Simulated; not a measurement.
# CH6AlNSi: one molecule under many settings, part 2 of 2

Gaussian basis; the settings change from run to run.

## 7. wB97/def2-TZVP

Set apart from the defaults: atoms shaken by 0.03 Å, density fitting with def2-universal-jkfit, a grid of angular degree 11, high accuracy.

in.yaml reads:

```yaml
crystal:
  periodic: [false, false, false]
  atoms:
    - {symbol: Si, position_ang: [-1.054803, 1.069023, -0.438946]}
    - {symbol: N, position_ang: [0.248010, 0.047977, -0.166922]}
    - {symbol: C, position_ang: [0.302438, -1.100601, 0.798361]}
    - {symbol: Al, position_ang: [1.863320, -0.679814, -0.085288]}
    - {symbol: H, position_ang: [-2.174619, 0.253515, -0.990592]}
    - {symbol: H, position_ang: [-1.604702, 1.651052, 0.878083]}
    - {symbol: H, position_ang: [-0.657567, 2.190901, -1.348036]}
    - {symbol: H, position_ang: [0.112824, -0.887765, 1.841253]}
    - {symbol: H, position_ang: [-0.364325, -1.930558, 0.447121]}
    - {symbol: H, position_ang: [3.323128, -0.525176, -0.732643]}
basis:
  gaussian: {orbitals: def2-TZVP, fitting: {mean_field: def2-universal-jkfit}, final_grid: {core_spheres: 5, valence_spheres: 4, degree: 11}}
hamiltonian: {xc: {name: wB97}}
accuracy: high
```

Command:

```bash
$ dft run in.yaml --threads 2 --pin off --events-out ev --progress --plain --max-ram 4352MiB
```

Log, shortened:

```text
Functional definition: wB97
  name "wB97"
  cite "Chai & Head-Gordon, J. Chem. Phys. 128, 084106 (2008) doi:10.1063/1.2834918"
  cite "Becke, J. Chem. Phys. 107, 8554 (1997) doi:10.1063/1.475007"
[...]
  # The coefficients of nought are those of the uniform gas.
[...]
      + integral(e_c_pw_opposite_spin*poly(b97_u_opposite, 1, cos1, cos2, cos3, cos4))
516 factors; integrals over basis functions are off by at most 6.8e-1 eV
516 factors; integrals over basis functions are off by at most 6.5e-4 eV
[...]
mean field -17098.83587265 eV, -628.3706283128 hartree, gradient 5.5e-8 eV, S^2 0.000000; 0 other end points of the search recorded, 0 dependent functions left out
reference -17098.83587069 eV, -628.3706282406 hartree; 23, 23 occupied and 149, 149 virtual orbitals, 516 factors
Total energy: -17098.83587069 eV, -628.3706282406 hartree
```

Wall time 2.9 s (2 threads of Arm Neoverse V1, shared host).

## 8. B97M-V/def2-mTZVP

This run has charge +1, multiplicity 2, density fitting with cc-pVTZ-jkfit.

in.yaml reads:

```yaml
crystal:
  periodic: [false, false, false]
  atoms:
    - {symbol: Si, position_ang: [-1.064219, 1.047912, -0.438145]}
    - {symbol: N, position_ang: [0.304460, 0.066288, -0.157963]}
    - {symbol: C, position_ang: [0.301821, -1.145039, 0.778901]}
    - {symbol: Al, position_ang: [1.888020, -0.661136, -0.150978]}
    - {symbol: H, position_ang: [-2.199335, 0.261460, -1.005691]}
    - {symbol: H, position_ang: [-1.561421, 1.672548, 0.823486]}
    - {symbol: H, position_ang: [-0.698869, 2.125614, -1.397159]}
    - {symbol: H, position_ang: [0.126202, -0.897383, 1.827477]}
    - {symbol: H, position_ang: [-0.354055, -1.956211, 0.457143]}
    - {symbol: H, position_ang: [3.340596, -0.565250, -0.734172]}
basis:
  gaussian: {orbitals: def2-mTZVP, fitting: {mean_field: cc-pVTZ-jkfit}}
total_charge: 1
magnetization: {spin_polarized: true, initial_magnetization: 1}
hamiltonian: {xc: {name: B97M-V}}
output: {forces: true}
```

Same command.

Log, shortened:

```text
Functional definition: B97M-V
  name "B97M-V"
  cite "Mardirossian & Head-Gordon, J. Chem. Phys. 142, 074111 (2015) doi:10.1063/1.4907719"
  cite "Becke, J. Chem. Phys. 107, 8554 (1997) doi:10.1063/1.475007"
  cite "Vydrov & Van Voorhis, J. Chem. Phys. 133, 244103 (2010) doi:10.1063/1.3521275"
  # Of w^i u^j: cxij and so on, Table III.
[...]
  gx(w, u) = cx00 + cx01*u + cx02*u^2 + (cx10 + cx11*u)*w
  gss(w, u) = css00 + css02*u^2 + css10*w + (css32*w^3 + css42*w^4)*u^2
  gos(w, u) = cos00 + cos01*u + cos03*u^3 + cos10*w + cos32*w^3*u^2
[...]
      + integral(e_c_pw_mod_opposite_spin*gos(b97_w_opposite, b97_u_opposite)) + vv10(b, c)
580 factors; integrals over basis functions are off by at most 3.0e-1 eV
[...]
mean field -17086.88838641 eV, -627.9315662917 hartree, gradient 4.0e-6 eV, S^2 0.756032; 4 other end points of the search recorded, 0 dependent functions left out
[...]
Atom 0 at    -1.064219     1.047912    -0.438145 Å, force    -1.691174     1.997847    -0.956281 eV/Å
Atom 1 at     0.304460     0.066288    -0.157963 Å, force    -1.863055    -0.199392     0.811268 eV/Å
Atom 2 at     0.301821    -1.145039     0.778901 Å, force     1.151348     0.109612    -0.497808 eV/Å
Atom 3 at     1.888020    -0.661136    -0.150978 Å, force     2.728637    -1.477365     0.190003 eV/Å
Atom 4 at    -2.199335     0.261460    -1.005691 Å, force     0.211832    -0.335679     0.128325 eV/Å
Atom 5 at    -1.561421     1.672548     0.823486 Å, force     0.235940    -0.285589     0.194420 eV/Å
Atom 6 at    -0.698869     2.125614    -1.397159 Å, force     0.101614    -0.228865     0.140911 eV/Å
Atom 7 at     0.126202    -0.897383     1.827477 Å, force    -0.259722     0.136317    -0.098213 eV/Å
Atom 8 at    -0.354055    -1.956211     0.457143 Å, force    -0.234181     0.219078     0.002923 eV/Å
Atom 9 at     3.340596    -0.565250    -0.734172 Å, force    -0.381239     0.064036     0.084452 eV/Å
Dipole moment:     0.326587    -0.260033     0.086677 e Å
```

It took 26 s on 2 threads of Arm Neoverse V1, shared host.

Largest force 3.109 eV/Å, ⟨S²⟩ 0.756.

## 9. rPW86-PBE/6-31G*

This run has charge +1, multiplicity 2, restricted open-shell orbitals, a grid of angular degree 47, relativity set to none.

in.yaml, as its differences from that of step 8:

```diff
@@ -14,6 +14,5 @@
 basis:
-  gaussian: {orbitals: def2-mTZVP, fitting: {mean_field: cc-pVTZ-jkfit}}
+  gaussian: {orbitals: "6-31G*", final_grid: {core_spheres: 20, valence_spheres: 16, degree: 47}}
 total_charge: 1
-magnetization: {spin_polarized: true, initial_magnetization: 1}
-hamiltonian: {xc: {name: B97M-V}}
-output: {forces: true}
+magnetization: {spin_polarized: false, initial_magnetization: 1}
+hamiltonian: {xc: {name: rPW86-PBE}, pseudopotentials: {relativity: none}}
```

Same command.

Log:

```text
Functional definition: rPW86-PBE
  name "rPW86-PBE"
  cite "Murray, Lee & Langreth, J. Chem. Theory Comput. 5, 2754 (2009) doi:10.1021/ct900365q"
  cite "Perdew, Burke & Ernzerhof, Phys. Rev. Lett. 77, 3865 (1996) doi:10.1103/PhysRevLett.77.3865"
  parent pbe
  exchange = rpw86_x
  correlation = pbe_c
1021 factors; their error is unknown
mean field evaluation 1: about -17076.2405 eV, gradient 1.1e2 eV
mean field evaluation 2: about -16806.3929 eV, gradient 2.3e2 eV
mean field evaluation 4: about -17100.7283 eV, gradient 5.7e1 eV
mean field evaluation 8: about -17108.7853 eV, gradient 1.7e1 eV
mean field evaluation 16: about -17109.9836 eV, gradient 8.7e-1 eV
mean field evaluation 32: about -17109.9280 eV, gradient 1.8e-5 eV
mean field evaluation 64: about -17072.7365 eV, gradient 3.9e1 eV
mean field -17109.92802847 eV, -628.7782575204 hartree, gradient 1.8e-5 eV, S^2 0.750000; 4 other end points of the search recorded, 0 dependent functions left out
reference -17109.92814770 eV, -628.7782619022 hartree; 23, 22 occupied and 57, 58 virtual orbitals, 1021 factors
Total energy: -17109.92814770 eV, -628.7782619022 hartree
```

Run time: 15 s. Hardware: 2 threads of Arm Neoverse V1, shared host.

## 10. r2SCAN0/x2c-TZVPPall

Set apart from the defaults: charge +1, multiplicity 2, atoms shaken by 0.08 Å, D3(BJ) with three-body dispersion, high accuracy, the search for lower states set to full.

in.yaml reads:

```yaml
crystal:
  periodic: [false, false, false]
  atoms:
    - {symbol: Si, position_ang: [-1.139893, 0.997863, -0.356189]}
    - {symbol: N, position_ang: [0.313703, -0.074947, -0.067161]}
    - {symbol: C, position_ang: [0.214412, -0.997327, 0.737572]}
    - {symbol: Al, position_ang: [1.853631, -0.790592, -0.116316]}
    - {symbol: H, position_ang: [-1.992140, 0.372728, -1.233074]}
    - {symbol: H, position_ang: [-1.609120, 1.725354, 0.860137]}
    - {symbol: H, position_ang: [-0.683029, 2.239794, -1.434570]}
    - {symbol: H, position_ang: [0.215180, -0.973428, 1.756250]}
    - {symbol: H, position_ang: [-0.455709, -2.093157, 0.443286]}
    - {symbol: H, position_ang: [3.243875, -0.570198, -0.772172]}
basis:
  gaussian: {orbitals: x2c-TZVPPall}
total_charge: 1
magnetization: {spin_polarized: true, initial_magnetization: 1}
hamiltonian: {xc: {name: r2SCAN0}, dispersion: d3bjatm}
accuracy: high
scf: {lower_state_search: full}
output: {forces: true}
```

Launched as before.

Log, shortened:

```text
Functional definition: r2SCAN0
  name "r2SCAN0"
  cite "Bursch, Neugebauer, Ehlert & Grimme, J. Chem. Phys. 156, 134105 (2022) doi:10.1063/5.0086040"
  cite "Furness, Kaplan, Ning, Perdew & Sun, J. Phys. Chem. Lett. 11, 8208 (2020) doi:10.1021/acs.jpclett.0c02405"
  cite "Furness, Kaplan, Ning, Perdew & Sun, J. Phys. Chem. Lett. 11, 9248 (2020) doi:10.1021/acs.jpclett.0c03077"
  parent r2scan
[...]
3989 factors; integrals over basis functions are off by at most 4.5e-9 eV
[...]
mean field -17115.39912789 eV, -628.9793167156 hartree, gradient 9.7e-8 eV, S^2 0.754850; 8 other end points of the search recorded, 0 dependent functions left out
[...]
reference -17115.39913163 eV, -628.9793168533 hartree; 23, 22 occupied and 207, 208 virtual orbitals, 3989 factors
Total energy: -17115.46800093 eV, -628.9818477531 hartree
Relativity: scalar
Atom 0 at    -1.139893     0.997863    -0.356189 Å, force     2.620890     4.315723    -1.555049 eV/Å
Atom 1 at     0.313703    -0.074947    -0.067161 Å, force    -1.680391     7.525185    -4.743269 eV/Å
Atom 2 at     0.214412    -0.997327     0.737572 Å, force    -5.350514   -10.599718     3.364466 eV/Å
Atom 3 at     1.853631    -0.790592    -0.116316 Å, force     4.048505     0.327593    -2.038911 eV/Å
Atom 4 at    -1.992140     0.372728    -1.233074 Å, force    -1.637393    -1.680971    -0.702361 eV/Å
Atom 5 at    -1.609120     1.725354     0.860137 Å, force     0.147842    -0.841442    -0.079874 eV/Å
Atom 6 at    -0.683029     2.239794    -1.434570 Å, force    -0.238730    -1.900636     1.877198 eV/Å
Atom 7 at     0.215180    -0.973428     1.756250 Å, force     0.242433     0.610883     3.172602 eV/Å
Atom 8 at    -0.455709    -2.093157     0.443286 Å, force     1.926345     2.546677     0.500332 eV/Å
Atom 9 at     3.243875    -0.570198    -0.772172 Å, force    -0.078987    -0.303293     0.204865 eV/Å
Dipole moment:     0.681309    -0.640325     0.283528 e Å
```

Run time: 5.6 min. Hardware: 2 threads of Arm Neoverse V1, shared host; peak memory 2 GiB.

Largest force 12.341 eV/Å, ⟨S²⟩ 0.755.

## 11. The runs in one table

```tsv
level	charge	multiplicity	geometry	functions	energy (eV)	time
B97/def2-mTZVPP	1	2	relaxed	122	-17088.120	30 s
r2SCAN0/ANO-RCC-VTZP	0	1	scaled	212	-17088.887	7.1 min
wB97M-V/def2-TZVP	0	1	relaxed	172	-17097.650	16 s
B2GP-PLYP/def2-mTZVPP	0	1	relaxed	122	-17087.218	7 s
wB97X-V/pcseg-2	0	1	relaxed	212	-17124.167	20 s
wB97/def2-TZVP	0	1	shaken	172	-17098.836	2.9 s
B97M-V/def2-mTZVP	1	2	relaxed	100	-17086.888	26 s
rPW86-PBE/6-31G*	1	2	relaxed	80	-17109.928	15 s
r2SCAN0/x2c-TZVPPall	1	2	shaken	230	-17115.468	5.6 min
```

## 12. Results

What follows sums up all 2 parts.

| quantity | value |
| --- | --- |
| runs | 9 |
| quickest | wB97/def2-TZVP, 2.9 s |
| slowest | r2SCAN0/ANO-RCC-VTZP, 7.1 min |
| spread of total energies, same state and geometry | 36.9 eV |
| dipole, same state and geometry | 2.21 to 2.48 D |

What this shows: r2SCAN0/ANO-RCC-VTZP took 150 times as long as wB97/def2-TZVP. The jobs differ in tasks and options as well as level. Total energies at one charge and spin differ by 37 eV between levels, so only differences within one level mean anything. Some of these runs are scalar-relativistic and others not, which shifts the totals of all-electron atoms past neon by eV; core potentials, where a basis has them, take the core out of the total altogether. At the PBE0-D4/def2-TZVP geometry and in the same state, runs without warnings or point charges leave forces up to 0.60 eV/Å (B2GP-PLYP/def2-mTZVPP), against 5.2 eV/Å where the atoms were moved.
